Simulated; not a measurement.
# WH (sextet): RPA-PBE over vertical spin and charge gaps, def2-SVP

How well do these functionals follow the top wave-function level for WH (sextet) over vertical spin and charge gaps?

The runs use an electronic-structure code, Gaussian basis; def2-SVP, all electrons in the functionals, frozen cores in the correlation of double hybrids and RPA.

The runs, in order: RPA-PBE, at charge 0, sextet; charge 0, quartet; charge 0, octet; charge 1, quintet; charge 1, septet.

15 further runs of the same task are left out: 2 for a known fault of the program, 3 that didn't finish, 10 set aside as unsound or not needed.

### Step 1. What is computed

The geometry is a PBE0/def2-TZVP stationary point (not a proven minimum). No spin-orbit coupling is included. Elements past krypton take def2 core potentials.

2 atoms, charge 0, spin multiplicity 6.

Atoms are counted from 1 here; the program's logs count them from 0.

Bond lengths: W1–H2 1.713 Å.

No dispersion term is added.

The geometry shown and the zero of energy belong to the point charge 0, sextet. The yardstick, FCI, and other wave-function levels (R restricted, U unrestricted, valence and pair active spaces) come from earlier runs.

### Step 2. RPA-PBE, charge 0, sextet

Contents of in.yaml:

```yaml
crystal:
  periodic: [false, false, false]
  atoms:
    - {symbol: W, position_ang: [0.000000, 0.000000, 0.000000]}
    - {symbol: H, position_ang: [0.000000, 0.000000, 1.712600]}
basis:
  gaussian: {orbitals: def2-SVP}
magnetization: {spin_polarized: true, initial_magnetization: 5}
hamiltonian: {xc: {name: PBE}}
correlation: {method: rpa, electrons: outside_noble_gas}
```

The run is started by

```sh
dft run in.yaml --threads 1 --pin off --events-out ev --progress --plain --max-ram 2393MiB
```

Standard output:

```text
Functional definition: PBE
  name "PBE"
  cite "Perdew, Burke & Ernzerhof, Phys. Rev. Lett. 77, 3865 (1996) doi:10.1103/PhysRevLett.77.3865"
  parent pbe
  parameter kappa = 0.804
  parameter beta = 0.06672455060314922
  exchange = pbe_x(kappa = kappa, mu = beta*pi^2/3)
  correlation = pbe_c(beta = beta)
372 factors; integrals over basis functions are off by at most 1.1e-3 eV
mean field evaluation 1: about -1836.7844 eV, gradient 1.6e1 eV
mean field evaluation 2: about -1836.7824 eV, gradient 1.6e1 eV
mean field evaluation 4: about -1838.6089 eV, gradient 8.1e-1 eV
mean field evaluation 8: about -1838.6186 eV, gradient 1.2e-1 eV
mean field evaluation 16: about -1838.6188 eV, gradient 3.0e-6 eV
mean field evaluation 32: about -1829.7262 eV, gradient 1.2e1 eV
mean field -1838.61875365 eV, -67.5679929360 hartree, gradient 3.0e-6 eV, S^2 8.765854; 0 other end points of the search recorded, 0 dependent functions left out
4 core orbitals not correlated: weight in the atoms' cores, before any rotation towards them, 1.000 or more for the frozen orbitals, at most 0.000 for the correlated occupied ones
reference -1820.29527975 eV, -66.8946176903 hartree; 6, 1 occupied and 27, 32 virtual orbitals, 372 factors
Total energy: -1825.28582918 eV, -67.0780169991 hartree
```

It took 1.6 s on 1 thread of AMD EPYC, shared host.

From the report: ⟨S²⟩ of the determinant 8.766 (pure sextet: 8.75).

### Step 3. RPA-PBE, charge 0, quartet

in.yaml: that of step 2 with these lines changed.

```diff
@@ -7,3 +7,3 @@
   gaussian: {orbitals: def2-SVP}
-magnetization: {spin_polarized: true, initial_magnetization: 5}
+magnetization: {spin_polarized: true, initial_magnetization: 3}
 hamiltonian: {xc: {name: PBE}}
```

The command is unchanged.

Standard output:

```text
Functional definition: PBE
  name "PBE"
  cite "Perdew, Burke & Ernzerhof, Phys. Rev. Lett. 77, 3865 (1996) doi:10.1103/PhysRevLett.77.3865"
  parent pbe
  parameter kappa = 0.804
  parameter beta = 0.06672455060314922
  exchange = pbe_x(kappa = kappa, mu = beta*pi^2/3)
  correlation = pbe_c(beta = beta)
372 factors; integrals over basis functions are off by at most 1.1e-3 eV
mean field evaluation 1: about -1834.2323 eV, gradient 1.7e1 eV
mean field evaluation 2: about -1834.2299 eV, gradient 1.7e1 eV
mean field evaluation 4: about -1837.0219 eV, gradient 6.1e0 eV
mean field evaluation 8: about -1837.5032 eV, gradient 1.9e0 eV
mean field evaluation 16: about -1837.5419 eV, gradient 2.7e-3 eV
mean field evaluation 32: about -1837.7824 eV, gradient 3.0e-6 eV
mean field evaluation 64: about -1837.3078 eV, gradient 1.5e-1 eV
mean field evaluation 96: about -1837.7738 eV, gradient 2.1e-4 eV
mean field evaluation 128: about -1837.1378 eV, gradient 3.7e0 eV
mean field evaluation 160: about -1837.3169 eV, gradient 2.6e-6 eV
mean field evaluation 192: about -1837.5144 eV, gradient 1.3e0 eV
mean field -1837.78241325 eV, -67.5372579932 hartree, gradient 3.0e-6 eV, S^2 4.483271; 7 other end points of the search recorded, 0 dependent functions left out
4 core orbitals not correlated: weight in the atoms' cores, before any rotation towards them, 1.000 or more for the frozen orbitals, at most 0.000 for the correlated occupied ones
reference -1818.82291936 eV, -66.8405094441 hartree; 5, 2 occupied and 28, 31 virtual orbitals, 372 factors
Total energy: -1824.36755554 eV, -67.0442710653 hartree
```

Run time: 16 s. Hardware: 1 thread of AMD EPYC, shared host.

From the report: ⟨S²⟩ of the determinant 4.483 (pure quartet: 3.75). The determinant is far from a pure spin state, so its energy mixes those of several spin states (harmless only where they are near-degenerate, as at dissociation).

From charge 0, sextet: +21.2 kcal/mol.

### Step 4. RPA-PBE, charge 0, octet

in.yaml: that of step 3 with these lines changed.

```diff
@@ -7,3 +7,3 @@
   gaussian: {orbitals: def2-SVP}
-magnetization: {spin_polarized: true, initial_magnetization: 3}
+magnetization: {spin_polarized: true, initial_magnetization: 7}
 hamiltonian: {xc: {name: PBE}}
```

Launched as before.

Standard output:

```text
Functional definition: PBE
  name "PBE"
  cite "Perdew, Burke & Ernzerhof, Phys. Rev. Lett. 77, 3865 (1996) doi:10.1103/PhysRevLett.77.3865"
  parent pbe
  parameter kappa = 0.804
  parameter beta = 0.06672455060314922
  exchange = pbe_x(kappa = kappa, mu = beta*pi^2/3)
  correlation = pbe_c(beta = beta)
372 factors; integrals over basis functions are off by at most 1.1e-3 eV
mean field evaluation 1: about -1832.6920 eV, gradient 1.3e1 eV
mean field evaluation 2: about -1832.6905 eV, gradient 1.3e1 eV
mean field evaluation 4: about -1833.9540 eV, gradient 4.6e-1 eV
mean field evaluation 8: about -1833.9555 eV, gradient 9.1e-4 eV
mean field evaluation 16: about -1831.6793 eV, gradient 6.4e0 eV
mean field evaluation 32: about -1822.2599 eV, gradient 9.4e0 eV
mean field -1833.95553440 eV, -67.3966227894 hartree, gradient 2.1e-6 eV, S^2 15.750511; 0 other end points of the search recorded, 0 dependent functions left out
4 core orbitals not correlated: weight in the atoms' cores, before any rotation towards them, 0.999 or more for the frozen orbitals, at most 0.001 for the correlated occupied ones
reference -1817.05794824 eV, -66.7756479519 hartree; 7, 0 occupied and 26, 33 virtual orbitals, 372 factors
Total energy: -1820.78912341 eV, -66.9127661103 hartree
```

It took 1.9 s on 1 thread of AMD EPYC, shared host.

From the report: ⟨S²⟩ of the determinant 15.751 (pure octet: 15.75).

From charge 0, sextet: +103.7 kcal/mol.

### Step 5. RPA-PBE, charge 1, quintet

in.yaml: that of step 4 with these lines changed.

```diff
@@ -7,3 +7,4 @@
   gaussian: {orbitals: def2-SVP}
-magnetization: {spin_polarized: true, initial_magnetization: 7}
+total_charge: 1
+magnetization: {spin_polarized: true, initial_magnetization: 4}
 hamiltonian: {xc: {name: PBE}}
```

Launched as before.

Standard output:

```text
Functional definition: PBE
  name "PBE"
  cite "Perdew, Burke & Ernzerhof, Phys. Rev. Lett. 77, 3865 (1996) doi:10.1103/PhysRevLett.77.3865"
  parent pbe
  parameter kappa = 0.804
  parameter beta = 0.06672455060314922
  exchange = pbe_x(kappa = kappa, mu = beta*pi^2/3)
  correlation = pbe_c(beta = beta)
372 factors; integrals over basis functions are off by at most 1.1e-3 eV
mean field evaluation 1: about -1827.2321 eV, gradient 2.1e1 eV
mean field evaluation 2: about -1827.2288 eV, gradient 2.1e1 eV
mean field evaluation 4: about -1830.0090 eV, gradient 4.5e0 eV
mean field evaluation 8: about -1830.0665 eV, gradient 3.7e0 eV
mean field evaluation 16: about -1830.2269 eV, gradient 1.3e0 eV
mean field evaluation 32: about -1830.0686 eV, gradient 4.5e0 eV
mean field evaluation 64: about -1830.2015 eV, gradient 8.3e-4 eV
mean field evaluation 96: about -1830.1745 eV, gradient 1.9e-6 eV
mean field evaluation 128: about -1830.2224 eV, gradient 1.0e0 eV
mean field evaluation 160: about -1830.2006 eV, gradient 3.4e-2 eV
mean field -1830.23550372 eV, -67.2599141834 hartree, gradient 6.8e-6 eV, S^2 6.015303; 13 other end points of the search recorded, 0 dependent functions left out
4 core orbitals not correlated: weight in the atoms' cores, before any rotation towards them, 1.000 or more for the frozen orbitals, at most 0.000 for the correlated occupied ones
reference -1812.91611722 eV, -66.6234384692 hartree; 5, 1 occupied and 28, 32 virtual orbitals, 372 factors
Total energy: -1817.62252367 eV, -66.7963957160 hartree
```

Wall time 14 s (1 thread of AMD EPYC, shared host).

From the report: ⟨S²⟩ of the determinant 6.015 (pure quintet: 6.00).

From charge 0, sextet: +176.7 kcal/mol.

### Step 6. RPA-PBE, charge 1, septet

in.yaml: that of step 5 with these lines changed.

```diff
@@ -8,3 +8,3 @@
 total_charge: 1
-magnetization: {spin_polarized: true, initial_magnetization: 4}
+magnetization: {spin_polarized: true, initial_magnetization: 6}
 hamiltonian: {xc: {name: PBE}}
```

Launched as before.

Standard output:

```text
Functional definition: PBE
  name "PBE"
  cite "Perdew, Burke & Ernzerhof, Phys. Rev. Lett. 77, 3865 (1996) doi:10.1103/PhysRevLett.77.3865"
  parent pbe
  parameter kappa = 0.804
  parameter beta = 0.06672455060314922
  exchange = pbe_x(kappa = kappa, mu = beta*pi^2/3)
  correlation = pbe_c(beta = beta)
372 factors; integrals over basis functions are off by at most 1.1e-3 eV
mean field evaluation 1: about -1824.7702 eV, gradient 2.1e1 eV
mean field evaluation 2: about -1824.7692 eV, gradient 2.1e1 eV
mean field evaluation 4: about -1827.7497 eV, gradient 6.2e-1 eV
mean field evaluation 8: about -1827.7514 eV, gradient 9.6e-4 eV
mean field evaluation 16: about -1823.6462 eV, gradient 1.4e1 eV
mean field evaluation 32: about -1825.1042 eV, gradient 1.5e-3 eV
mean field -1827.75136364 eV, -67.1686237193 hartree, gradient 9.2e-6 eV, S^2 12.000531; 2 other end points of the search recorded, 0 dependent functions left out
4 core orbitals not correlated: weight in the atoms' cores, before any rotation towards them, 0.999 or more for the frozen orbitals, at most 0.001 for the correlated occupied ones
reference -1811.53363173 eV, -66.5726330645 hartree; 6, 0 occupied and 27, 33 virtual orbitals, 372 factors
Total energy: -1814.71048004 eV, -66.6893800866 hartree
```

Run time: 1.9 s. Hardware: 1 thread of AMD EPYC, shared host.

From the report: ⟨S²⟩ of the determinant 12.001 (pure septet: 12.00).

From charge 0, sextet: +243.9 kcal/mol.

### Step 7. Against the wave-function levels

The yardstick is full CI for this spin, exact in this basis with these frozen cores. It comes from earlier runs at the same points. Energies in kcal/mol, counted from charge 0, sextet; blanks weren't run or aren't comparable.

| level | sextet to quartet | sextet to octet | ionisation to the quintet cation | ionisation to the septet cation |
| --- | --- | --- | --- | --- |
| FCI |  |  | 182.1 | 235.4 |
| RPA-PBE | 21.2 | 103.7 | 176.7 | 243.9 |

Largest miss and mean time a point (FCI took 5.8 min a point; shared hosts):

| level | largest miss (kcal/mol) | where | time a point |
| --- | --- | --- | --- |
| RPA-PBE | +8.5 | ionisation to the septet cation | 6.9 s |

### Step 8. Results

| quantity | value |
| --- | --- |
| ionisation to the quintet cation, FCI | 182.1 kcal/mol |
| ionisation to the septet cation, FCI | 235.4 kcal/mol |
| largest miss, RPA-PBE | +8.5 kcal/mol (ionisation to the septet cation) |

What this shows: Misses are known at 2 of 4 points at best, and only functionals with that many are ranked. RPA-PBE strays by up to 8.5 kcal/mol, at ionisation to the septet cation. RPA-PBE clearly breaks the spin symmetry at some points (⟨S²⟩ up to 0.73 above the pure value), so energy there is bought with a mixed spin. Functionals and the yardstick converge differently with the basis, so part of each miss in def2-SVP is the basis.
